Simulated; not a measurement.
# Hf4WF: one candidate of a structure search, part 2 of 3

Aim: relax a trial structure of Hf4WF and see where it ends.

DFT PBE, scalar-relativistic, plane waves, PAW. The steps go on from the part before.

## (3) Coarse relaxation

Contents of input.yaml:

```yaml
crystal:
  lattice:
    - [0.0, 3.82559491, 3.82559491]
    - [3.82559491, 0.0, 3.82559491]
    - [3.82559491, 3.82559491, 0.0]
  atoms:
    - { symbol: Hf, position: [0.87407401, 0.37530866, 0.37530866] }
    - { symbol: Hf, position: [0.37530866, 0.37530866, 0.37530866] }
    - { symbol: Hf, position: [0.37530866, 0.87407401, 0.37530866] }
    - { symbol: Hf, position: [0.37530866, 0.37530866, 0.87407401] }
    - { symbol: W, position: [0.0, 0.0, 0.0] }
    - { symbol: F, position: [0.75, 0.75, 0.75] }
basis:
  ecutwfc: 420
kpoints:
  mp_grid: { grid: [4, 4, 4] }
hamiltonian:
  xc: pbe
scf:
  occupations: { method: gaussian, width: 0.1 }
  lower_state_search: "off"
output:
  forces: true
  stress: true
  eigenvalues: true
relax:
  adjacent_minimum: "off"
  f_tol: 0.04
  max_steps: 70
  cell: { stress_tol: 0.4 }
```

Launch:

```console
dft run input.yaml --threads 1 --pin off --max-ram 2560MiB --backend cpu --events-out ev --progress --plain --runs-dir out
```

What it wrote:

```text
Warning: RAYON_NUM_THREADS=1 ignored (pool sized by the plan → 1); use --threads N
Engine: dft, aarch64-unknown-linux-gnu
Pseudopotentials: kind: paw
Pseudopotential: Hf, paw, valence charge 26, recommended cutoff 420 eV (normal), Hf.paw
Pseudopotential: W, paw, valence charge 14, recommended cutoff 420 eV (normal), W.paw
Pseudopotential: F, paw, valence charge 7, recommended cutoff 420 eV (normal), F.paw
Functional definition: PBE
  parameter kappa = 0.804
  parameter beta = 0.06672455060314922
  exchange = pbe_x(kappa = kappa, mu = beta*pi^2/3)
  correlation = pbe_c(beta = beta)
Crystal: 6 atoms, lattice volume = 111.977 Å³
Basis set: ecut = 420 eV, 2133 PW (Γ), exchange–correlation on 80×80×80 points (8 copies of the dense FFT grid, shifted against one another)
Bands: 75, of which v1, the nominal top of the filled ones, is band 63 counted from 1 (62 counted from 0)
Symmetry: 24 space group operations
Space group: F-43m (ITA 216), of the structure as read, at distance tolerance 4.8e-5 Å
k-points: 8 of 64 (time reversal used)
Non-local potential: Hf, projectors of the file, l = 0: 3, l = 1: 2, l = 2: 2, l = 3: 3
Non-local potential: W, projectors of the file, l = 0: 3, l = 1: 2, l = 2: 2, l = 3: 1
Non-local potential: F, projectors of the file, l = 0: 2, l = 1: 2, l = 2: 1
PAW form: soft (Blöchl's): semilocal exchange-correlation on the pseudo side does not see the compensation charge
PAW one-centre angular grid: Hf, 590 points (default); XC on 64 Gauss nodes
PAW one-centre angular grid: W, 590 points (default); XC on 64 Gauss nodes
PAW one-centre angular grid: F, 110 points (default); XC on 64 Gauss nodes
Initial density: superposition of atomic densities (neutral atoms: chi_scale 0, normalization atom), corrected by the library's trained network
Initial wavefunctions: pseudopotential atomic-orbital guess
Functional: x = pbe(κ = 0.804, μ = 0.2195149727645171), c = pbe(β = 0.06672455060314922)
SCF iter   1: F=—  HF=-74070.248424 eV  |F-HF|=—  |Δ(HF+E_count)|=         —  Δρ=2.26e-2  dr2=1.22e0  ethr=1.77e-3  ⟨swp⟩=5.0  Hψ=2288  notcnv=0  defer=2
preconditioner: auto → Kerker (q_TF=auto, 2.779 Å⁻¹)  [metal: Δε(μ)=0.024 eV  Ē_g=15.898 eV  σ=0.100 eV  W_gap=0.13  n_scr=50 (ndim 8)  ℏωp=36.6 eV  f_vac=0.000  D(μ)=7.58/eV (n_scr^D=64)]
SCF iter   2: F=—  HF=-74070.163076 eV  |F-HF|=—  |Δ(HF+E_count)|=   8.53e-2  Δρ=1.12e-2  dr2=3.55e-1  ethr=9.78e-4  ⟨swp⟩=1.9  Hψ=716  notcnv=0  defer=3
SCF iter   3: F=—  HF=-74070.131433 eV  |F-HF|=—  |Δ(HF+E_count)|=   3.16e-2  Δρ=1.78e-3  dr2=6.95e-3  ethr=2.84e-4  ⟨swp⟩=1.9  Hψ=598  notcnv=0  defer=3
SCF iter   4: F=—  HF=-74070.130593 eV  |F-HF|=—  |Δ(HF+E_count)|=   8.40e-4  Δρ=7.17e-4  dr2=1.08e-3  ethr=5.56e-6  ⟨swp⟩=2.2  Hψ=895  notcnv=0  defer=3
SCF iter   5: F=—  HF=-74070.130588 eV  |F-HF|=—  |Δ(HF+E_count)|=   4.96e-6  Δρ=3.94e-4  dr2=3.11e-4  ethr=8.61e-7  ⟨swp⟩=2.0  Hψ=991  notcnv=0  defer=13
SCF iter   6: F=—  HF=-74070.130279 eV  |F-HF|=—  |Δ(HF+E_count)|=   3.08e-4  Δρ=1.85e-4  dr2=4.50e-5  ethr=2.49e-7  ⟨swp⟩=2.0  Hψ=1090  notcnv=0  defer=19
SCF iter   7: F=—  HF=-74070.130321 eV  |F-HF|=—  |Δ(HF+E_count)|=   4.13e-5  Δρ=5.59e-5  dr2=5.54e-6  ethr=3.60e-8  ⟨swp⟩=2.0  Hψ=1099  notcnv=0  defer=29
SCF iter   8: F=—  HF=-74070.130320 eV  |F-HF|=—  |Δ(HF+E_count)|=   3.57e-7  Δρ=1.34e-5  dr2=2.42e-7  ethr=4.43e-9  ⟨swp⟩=2.2  Hψ=762  notcnv=0  defer=29
SCF iter   9: F=-74070.130320 eV  HF=-74070.130320 eV  |F-HF|=3.03e-8  |Δ(HF+E_count)|=   5.22e-8  Δρ=5.48e-6  dr2=3.85e-8  ethr=8.00e-11  ⟨swp⟩=12.1  Hψ=3088  notcnv=0
SCF 1 converged in 9 iterations: F = -74070.130320 eV  dr2 = 3.85e-8
relax step   1: F+E_penalty+E_count = -74070.13032036 eV  Δ(F+E_penalty+E_count) = +0.000e0 eV  max|allowed force component| = 1.158e0 eV/Å  Δτ_max = 0.0000 Å  P = +13.089 GPa  Ω = 111.977 Å³  (9 SCF iters, dr2 threshold 1.00e-7 eV, accepted)
Crystal: 6 atoms, lattice volume = 129.168 Å³
Basis set: ecut = 420 eV, 2565 PW (Γ), exchange–correlation on 80×80×80 points (8 copies of the dense FFT grid, shifted against one another)
Initial density: handed on by an earlier stage of this run
Initial wavefunctions: those handed on with the density
SCF iter   1: F=—  HF=-74072.570399 eV  |F-HF|=—  |Δ(HF+E_count)|=         —  Δρ=6.54e-2  dr2=1.60e1  ethr=3.10e-3  ⟨swp⟩=8.5  Hψ=2621  notcnv=0
preconditioner: auto → Kerker (q_TF=auto, 2.713 Å⁻¹)  [metal: Δε(μ)=0.017 eV  Ē_g=15.666 eV  σ=0.100 eV  W_gap=0.10  n_scr=58 (ndim 8)  ℏωp=34.1 eV  f_vac=0.000  D(μ)=16.61/eV (n_scr^D=258)]
SCF iter   2: F=—  HF=-74071.233740 eV  |F-HF|=—  |Δ(HF+E_count)|=    1.34e0  Δρ=3.12e-2  dr2=4.73e0  ethr=3.10e-3  ⟨swp⟩=2.0  Hψ=1023  notcnv=0  defer=23
SCF iter   3: F=—  HF=-74070.592997 eV  |F-HF|=—  |Δ(HF+E_count)|=   6.41e-1  Δρ=7.80e-3  dr2=2.02e-1  ethr=3.10e-3  ⟨swp⟩=2.1  Hψ=777  notcnv=0  defer=23
SCF iter   4: F=—  HF=-74070.554012 eV  |F-HF|=—  |Δ(HF+E_count)|=   3.90e-2  Δρ=3.56e-3  dr2=4.60e-2  ethr=1.62e-4  ⟨swp⟩=2.0  Hψ=1102  notcnv=0  defer=32
SCF iter   5: F=—  HF=-74070.551554 eV  |F-HF|=—  |Δ(HF+E_count)|=   2.46e-3  Δρ=1.93e-3  dr2=9.17e-3  ethr=3.68e-5  ⟨swp⟩=2.0  Hψ=891  notcnv=0  defer=32
SCF iter   6: F=—  HF=-74070.548187 eV  |F-HF|=—  |Δ(HF+E_count)|=   3.37e-3  Δρ=9.09e-4  dr2=8.60e-4  ethr=7.34e-6  ⟨swp⟩=2.0  Hψ=909  notcnv=0  defer=32
SCF iter   7: F=—  HF=-74070.547507 eV  |F-HF|=—  |Δ(HF+E_count)|=   6.80e-4  Δρ=3.67e-4  dr2=2.03e-4  ethr=6.88e-7  ⟨swp⟩=2.0  Hψ=998  notcnv=0  defer=32
SCF iter   8: F=—  HF=-74070.547527 eV  |F-HF|=—  |Δ(HF+E_count)|=   1.96e-5  Δρ=8.43e-5  dr2=8.62e-6  ethr=1.62e-7  ⟨swp⟩=2.0  Hψ=1028  notcnv=0  defer=32
SCF iter   9: F=—  HF=-74070.547529 eV  |F-HF|=—  |Δ(HF+E_count)|=   1.78e-6  Δρ=2.71e-5  dr2=1.16e-6  ethr=6.89e-9  ⟨swp⟩=2.0  Hψ=1062  notcnv=0  defer=32
SCF iter  10: F=-74070.547528 eV  HF=-74070.547528 eV  |F-HF|=1.08e-7  |Δ(HF+E_count)|=   3.73e-7  Δρ=7.42e-6  dr2=9.35e-8  ethr=4.80e-10  ⟨swp⟩=11.6  Hψ=2768  notcnv=0
SCF 2 converged in 10 iterations: F = -74070.547528 eV  dr2 = 9.35e-8
relax step   2: F+E_penalty+E_count = -74070.54752828 eV  Δ(F+E_penalty+E_count) = -4.172e-1 eV  max|allowed force component| = 1.289e0 eV/Å  Δτ_max = 0.0968 Å  P = -0.846 GPa  Ω = 129.168 Å³  energy of the carried Pulay correction = -1.749e-2 eV  (10 SCF iters, dr2 threshold 6.00e-7 eV, accepted)
Crystal: 6 atoms, lattice volume = 124.645 Å³
Basis set: ecut = 420 eV, 2421 PW (Γ), exchange–correlation on 80×80×80 points (8 copies of the dense FFT grid, shifted against one another)
iter 1 solved again at ethr=7.42e-4 eV; its pass at ethr=3.10e-3 eV (dr2=9.28e-1 eV) is discarded
SCF iter   1: F=—  HF=-74070.916072 eV  |F-HF|=—  |Δ(HF+E_count)|=         —  Δρ=1.78e-2  dr2=9.29e-1  ethr=7.42e-4  ⟨swp⟩=1.0  Hψ=2712  notcnv=0
preconditioner: auto → Kerker (q_TF=auto, 2.730 Å⁻¹)  [metal: Δε(μ)=0.076 eV  Ē_g=15.702 eV  σ=0.100 eV  W_gap=0.37  n_scr=50 (ndim 8)  ℏωp=34.7 eV  f_vac=0.000  D(μ)=7.83/eV (n_scr^D=64)]
SCF iter   2: F=—  HF=-74070.826773 eV  |F-HF|=—  |Δ(HF+E_count)|=   8.93e-2  Δρ=9.33e-3  dr2=3.14e-1  ethr=7.42e-4  ⟨swp⟩=2.0  Hψ=665  notcnv=0
SCF iter   3: F=—  HF=-74070.780241 eV  |F-HF|=—  |Δ(HF+E_count)|=   4.65e-2  Δρ=1.61e-3  dr2=1.16e-2  ethr=2.51e-4  ⟨swp⟩=2.0  Hψ=812  notcnv=0  defer=13
SCF iter   4: F=—  HF=-74070.778549 eV  |F-HF|=—  |Δ(HF+E_count)|=   1.69e-3  Δρ=9.53e-4  dr2=4.33e-3  ethr=9.27e-6  ⟨swp⟩=2.0  Hψ=875  notcnv=0  defer=13
SCF iter   5: F=—  HF=-74070.778260 eV  |F-HF|=—  |Δ(HF+E_count)|=   2.89e-4  Δρ=7.68e-4  dr2=8.97e-4  ethr=3.46e-6  ⟨swp⟩=2.0  Hψ=1063  notcnv=0  defer=13
SCF iter   6: F=—  HF=-74070.777204 eV  |F-HF|=—  |Δ(HF+E_count)|=   1.06e-3  Δρ=2.70e-4  dr2=8.59e-5  ethr=7.17e-7  ⟨swp⟩=2.0  Hψ=1063  notcnv=0  defer=13
SCF iter   7: F=—  HF=-74070.777208 eV  |F-HF|=—  |Δ(HF+E_count)|=   4.33e-6  Δρ=9.75e-5  dr2=1.46e-5  ethr=6.87e-8  ⟨swp⟩=2.0  Hψ=1015  notcnv=0  defer=13
SCF iter   8: F=—  HF=-74070.777208 eV  |F-HF|=—  |Δ(HF+E_count)|=   7.08e-7  Δρ=2.86e-5  dr2=9.03e-7  ethr=1.17e-8  ⟨swp⟩=2.0  Hψ=945  notcnv=0  defer=13
SCF iter   9: F=-74070.777208 eV  HF=-74070.777208 eV  |F-HF|=1.45e-8  |Δ(HF+E_count)|=   3.10e-7  Δρ=6.04e-6  dr2=5.07e-8  ethr=4.80e-10  ⟨swp⟩=10.0  Hψ=2926  notcnv=0
SCF 3 converged in 9 iterations: F = -74070.777208 eV  dr2 = 5.07e-8
relax step   3: F+E_penalty+E_count = -74070.77720786 eV  Δ(F+E_penalty+E_count) = -2.297e-1 eV  max|allowed force component| = 4.362e-1 eV/Å  Δτ_max = 0.0367 Å  P = +1.361 GPa  Ω = 124.645 Å³  energy of the carried Pulay correction = -1.313e-2 eV  (9 SCF iters, dr2 threshold 6.00e-7 eV, accepted)
[... 12 lines left out ...]
relax step   4: F+E_penalty+E_count = -74070.80293656 eV  Δ(F+E_penalty+E_count) = -2.573e-2 eV  max|allowed force component| = 9.274e-2 eV/Å  Δτ_max = 0.0128 Å  P = +0.945 GPa  Ω = 124.874 Å³  energy of the carried Pulay correction = -1.336e-2 eV  (8 SCF iters, dr2 threshold 6.00e-7 eV, accepted)
[... 12 lines left out ...]
relax step   5: F+E_penalty+E_count = -74070.80637916 eV  Δ(F+E_penalty+E_count) = -3.443e-3 eV  max|allowed force component| = 4.501e-3 eV/Å  Δτ_max = 0.0029 Å  P = +0.114 GPa  Ω = 125.929 Å³  energy of the carried Pulay correction = -1.439e-2 eV  (7 SCF iters, dr2 threshold 6.00e-7 eV, accepted)
Initial wavefunctions: pseudopotential atomic-orbital guess (no wavefunctions were taken with the density)
iter 1 solved again at ethr=1.30e-7 eV; its pass at ethr=3.10e-3 eV (dr2=1.62e-4 eV) is discarded
SCF iter   1: F=—  HF=-74070.831274 eV  |F-HF|=—  |Δ(HF+E_count)|=         —  Δρ=8.76e-4  dr2=1.71e-4  ethr=1.30e-7  ⟨swp⟩=2.9  Hψ=3484  notcnv=0
preconditioner: auto → Kerker (q_TF=auto, 2.725 Å⁻¹)  [metal: Δε(μ)=0.113 eV  Ē_g=15.648 eV  σ=0.100 eV  W_gap=0.46  n_scr=50 (ndim 8)  ℏωp=34.5 eV  f_vac=0.000  D(μ)=8.47/eV (n_scr^D=88)]
SCF iter   2: F=—  HF=-74070.831454 eV  |F-HF|=—  |Δ(HF+E_count)|=   1.80e-4  Δρ=3.92e-4  dr2=2.56e-5  ethr=1.30e-7  ⟨swp⟩=2.0  Hψ=898  notcnv=0
SCF iter   3: F=—  HF=-74070.831522 eV  |F-HF|=—  |Δ(HF+E_count)|=   6.83e-5  Δρ=9.32e-5  dr2=3.79e-6  ethr=2.05e-8  ⟨swp⟩=2.0  Hψ=934  notcnv=0
SCF iter   4: F=—  HF=-74070.831502 eV  |F-HF|=—  |Δ(HF+E_count)|=   2.02e-5  Δρ=4.06e-5  dr2=1.02e-6  ethr=3.03e-9  ⟨swp⟩=2.0  Hψ=1015  notcnv=0
SCF iter   5: F=—  HF=-74070.831502 eV  |F-HF|=—  |Δ(HF+E_count)|=   2.86e-7  Δρ=1.59e-5  dr2=1.70e-7  ethr=8.19e-10  ⟨swp⟩=2.0  Hψ=857  notcnv=0
SCF iter   6: F=—  HF=-74070.831502 eV  |F-HF|=—  |Δ(HF+E_count)|=   5.48e-8  Δρ=3.21e-6  dr2=8.90e-9  ethr=1.36e-10  ⟨swp⟩=2.0  Hψ=958  notcnv=0
SCF iter   7: F=-74070.831502 eV  HF=-74070.831502 eV  |F-HF|=1.02e-10  |Δ(HF+E_count)|=   2.28e-9  Δρ=3.96e-7  dr2=2.00e-10  ethr=3.07e-12  ⟨swp⟩=4.6  Hψ=2303  notcnv=0
SCF 6 converged in 7 iterations: F = -74070.831502 eV  dr2 = 2.00e-10
relax step   6: F+E_penalty+E_count = -74070.83150238 eV  Δ(F+E_penalty+E_count) = -2.512e-2 eV  max|allowed force component| = 2.353e-3 eV/Å  Δτ_max = 0.0000 Å  P = +0.383 GPa  Ω = 125.929 Å³  stress off target by 3.83e-1 GPa  SCF on the basis re-selected at this cell (its energy is not comparable with the rows above)  (7 SCF iters)
basis re-selected at this cell: Δ(F+E_penalty+E_count) = -2.512e-2 eV, ΔP = +0.269 GPa vs the last step (what re-selecting the basis moved, of the pressure what is left beyond the Pulay correction that the steps carried, after the strain that the cell walked since its last selection, with what the two solves' SCF thresholds leave and, on support functions, any second-order correction that the steps lacked; it is no measure of the basis error at this ecutwfc). This SCF's stress stands 3.83e-1 GPa from its target on what of the cell is left free (relax.cell.stress_tol is 4.00e-1 GPa) and its largest allowed force component is 2.35e-3 eV/Å (relax.f_tol is 4.00e-2 eV/Å): within both
SCF converged after 7 iterations
Free energy (F): -74070.831502 eV
Harris-Foulkes:  -74070.831502 eV  (|F-HF|=1.02e-10)
Internal energy: -74070.789188 eV  (E = F + TS)
E sigma→0 (E₀):  -74070.810345 eV
Entropy (-TS):   -0.042315 eV (-7.052 meV/atom)
Fermi energy:    16.597416 eV
--- Per-component energies (eV) ---
  E_band       = -270.643843
  E_kinetic    = 2362.987367
  E_local      = -25372.460593  (includes V_loc(G=0)·N_el)
  E_nonlocal   = -4899.914079
  E_hartree    = 11778.739134
  E_xc         = -1547.136086
  E_vxc        = -1405.753352  (∫ρ·V_xc dr)
  E_paw        = -36477.531689  (= ΣΔE_a)
  E_vpaw       = 5487.015694  (= ΣTr[D̂ρ^β])
  E_aug_tail   = 0.001934  (compensation charges beyond the density's cutoff)
  E_ewald      = -19915.475176
  E_smearing   = -0.042315  (= −TS)
  E_closure    = -0.000000  (closes the sum)
  Σ components = -74070.831502   (vs F -74070.831502, Δ=0.00e0)
--- Forces (eV/Å), atoms counted from 1 ---
  atom   1  Hf     0.00235339    -0.00235339    -0.00235339
  atom   2  Hf     0.00235339     0.00235339     0.00235339
  atom   3  Hf    -0.00235339     0.00235339    -0.00235339
  atom   4  Hf    -0.00235339    -0.00235339     0.00235339
  atom   5  W     -0.00000000     0.00000000    -0.00000000
  atom   6  F      0.00000000    -0.00000000     0.00000000
  max |Σ_I F_I| component: 4.71e-17 eV/Å
--- Stress (GPa, compression-positive) ---
        0.382846       0.000000       0.000000
        0.000000       0.382846      -0.000000
        0.000000      -0.000000       0.382846
  P = ⅓ Tr σ = 0.3828 GPa (3.828 kbar)
--- Band table (eV; the first three rows and the last of 8) ---
  k-point 0: bands = ["-57.3886", "-45.0320", "-44.8428", "-44.8428", "-44.8428", "-21.5285", "-21.5285", "-21.5285", "-15.0007", "-14.1558", "-14.1558", "-14.1558", "-13.8970", "-13.8970", "-13.2096", "-13.2096", "-13.2096", "-12.9447", "-12.9447", "-12.9447", "-5.7463", "5.0251", "5.0481", "5.0481", "5.0481", "5.0551", "5.0551", "5.0789", "5.0801", "5.0801", "5.0801", "5.0915", "5.0915", "5.0915", "5.1279", "5.1279", "5.1279", "5.1345", "5.1561", "5.1561", "5.1698", "5.1698", "5.1698", "5.1747", "5.1747", "5.1747", "5.2154", "5.2154", "5.2154", "10.1211", "12.2392", "12.2392", "12.2392", "12.6313", "13.9179", "13.9179", "13.9179", "15.6576", "15.6576", "15.7460", "15.7460", "15.7460", "16.8329", "16.8329", "16.9389", "16.9389", "16.9389", "20.1307", "20.8763", "20.8763", "20.8763", "21.2707", "21.2707", "21.2707", "21.7132"]
  k-point 1: bands = ["-57.3886", "-45.0142", "-44.8612", "-44.8428", "-44.8428", "-21.5286", "-21.5286", "-21.5281", "-14.8504", "-14.1016", "-14.0910", "-14.0910", "-13.8479", "-13.8479", "-13.3115", "-13.3115", "-13.2095", "-13.2003", "-12.9710", "-12.9710", "-5.7442", "5.0357", "5.0511", "5.0596", "5.0596", "5.0615", "5.0615", "5.0769", "5.0839", "5.0880", "5.0880", "5.0919", "5.0919", "5.0973", "5.1197", "5.1267", "5.1267", "5.1307", "5.1463", "5.1463", "5.1544", "5.1633", "5.1633", "5.1678", "5.1743", "5.1743", "5.1936", "5.1936", "5.2154", "10.5975", "12.2832", "12.2832", "12.3053", "13.1167", "14.2211", "14.2211", "14.2575", "15.1510", "15.4891", "15.4891", "16.1900", "16.1900", "16.7072", "16.7988", "16.7988", "17.3307", "17.3307", "19.0190", "19.7377", "19.8808", "19.8808", "20.6096", "20.6096", "21.1128", "21.5097"]
  k-point 2: bands = ["-57.3886", "-44.9905", "-44.8855", "-44.8428", "-44.8428", "-21.5286", "-21.5286", "-21.5278", "-14.6829", "-14.0410", "-14.0410", "-13.8952", "-13.6902", "-13.6902", "-13.6247", "-13.5173", "-13.5173", "-13.2093", "-12.9874", "-12.9874", "-5.7422", "5.0433", "5.0626", "5.0641", "5.0641", "5.0743", "5.0776", "5.0776", "5.0929", "5.0963", "5.0963", "5.1060", "5.1080", "5.1092", "5.1092", "5.1190", "5.1190", "5.1239", "5.1248", "5.1248", "5.1282", "5.1587", "5.1587", "5.1660", "5.1677", "5.1677", "5.1748", "5.1748", "5.2153", "11.1555", "12.3253", "12.3253", "12.5568", "13.3450", "14.5249", "14.5249", "14.5897", "15.1771", "15.4527", "15.4527", "16.4495", "16.4495", "16.5193", "17.0540", "17.1744", "17.1744", "17.9550", "17.9550", "18.8763", "18.8763", "19.2392", "19.5931", "19.5931", "20.9679", "21.3994"]
  k-point 7: bands = ["-57.3886", "-44.9646", "-44.9117", "-44.8429", "-44.8429", "-21.5286", "-21.5284", "-21.5279", "-14.3996", "-14.1841", "-13.9554", "-13.8929", "-13.7606", "-13.7011", "-13.5672", "-13.5597", "-13.3516", "-13.3466", "-13.1108", "-13.1072", "-5.7410", "5.0658", "5.0685", "5.0706", "5.0762", "5.0770", "5.0782", "5.0848", "5.0944", "5.0954", "5.0968", "5.0991", "5.1054", "5.1059", "5.1092", "5.1154", "5.1178", "5.1190", "5.1233", "5.1320", "5.1342", "5.1368", "5.1529", "5.1582", "5.1585", "5.1729", "5.1734", "5.1777", "5.1789", "11.9234", "12.0088", "12.1541", "13.5063", "13.6304", "13.7494", "14.8901", "15.2506", "15.3075", "15.5098", "15.6719", "15.7060", "16.3798", "16.4013", "17.0054", "17.1283", "17.4093", "17.6610", "18.1396", "18.2125", "18.4084", "18.9388", "19.6062", "19.7147", "19.8437", "20.8055"]
--- Relaxed structure (5 steps of the walk, 5 accepted, 1 SCFs on fresh bases) ---
  F+E_penalty+E_count = -74070.83150238 eV   max|allowed force component| = 2.353e-3 eV/Å   (the final SCF, on the basis selected at the relaxed cell)
  cell:  # Å, volume = 125.9287 Å³
    - [-2.474440043474921e-33, 3.97830666447049, 3.97830666447049]
    - [3.97830666447049, -4.092220663919271e-33, 3.97830666447049]
    - [3.97830666447049, 3.97830666447049, -5.948846848405601e-33]
  atoms:
    - { symbol: Hf, position: [0.8841214274117641, 0.37195952419607875, 0.3719595241960788] }
    - { symbol: Hf, position: [0.37195952419607875, 0.37195952419607875, 0.37195952419607875] }
    - { symbol: Hf, position: [0.37195952419607875, 0.8841214274117641, 0.3719595241960788] }
    - { symbol: Hf, position: [0.37195952419607875, 0.37195952419607875, 0.8841214274117641] }
    - { symbol: W, position: [2.546150495015157e-17, 2.530090738414447e-17, 2.5518186444036406e-17] }
    - { symbol: F, position: [0.75, 0.75, 0.75] }
```

It took 85 s on 1 thread of Arm Neoverse N1, shared host; peak memory 0.41 GiB.

Relaxation path:

```csv
step,energy from step 1 (eV/cell),largest force component (eV/Å),pressure (GPa),volume (Å³)
1,0.0000,1.1577,13.09,111.98
2,-0.4172,1.2887,-0.85,129.17
3,-0.6469,0.4362,1.36,124.64
4,-0.6726,0.0927,0.94,124.87
5,-0.6761,0.0045,0.11,125.93
6,-0.7012,0.0024,0.38,125.93
```

Step 1 is the start. Step 6 repeats the geometry before it on a plane-wave basis chosen anew for that cell, so its energy need not be comparable with the rows above.

Lengths and angles in the start's conventional setting:

|  | before | after | change |
| --- | --- | --- | --- |
| a (Å) | 7.651 | 7.957 | +4.0 % |
| b (Å) | 7.651 | 7.957 | +4.0 % |
| c (Å) | 7.651 | 7.957 | +4.0 % |
| volume (Å³/atom) | 18.66 | 20.99 | +12.5 % |
| shortest distance (Å) | 2.698 | 2.745 | +1.7 % |
| space group (0.01 Å) | F-43m | F-43m | same |

Forces and stress were held to the start's 24 operations: a distortion of lower symmetry was not tested.

[end of part 2 of 3]
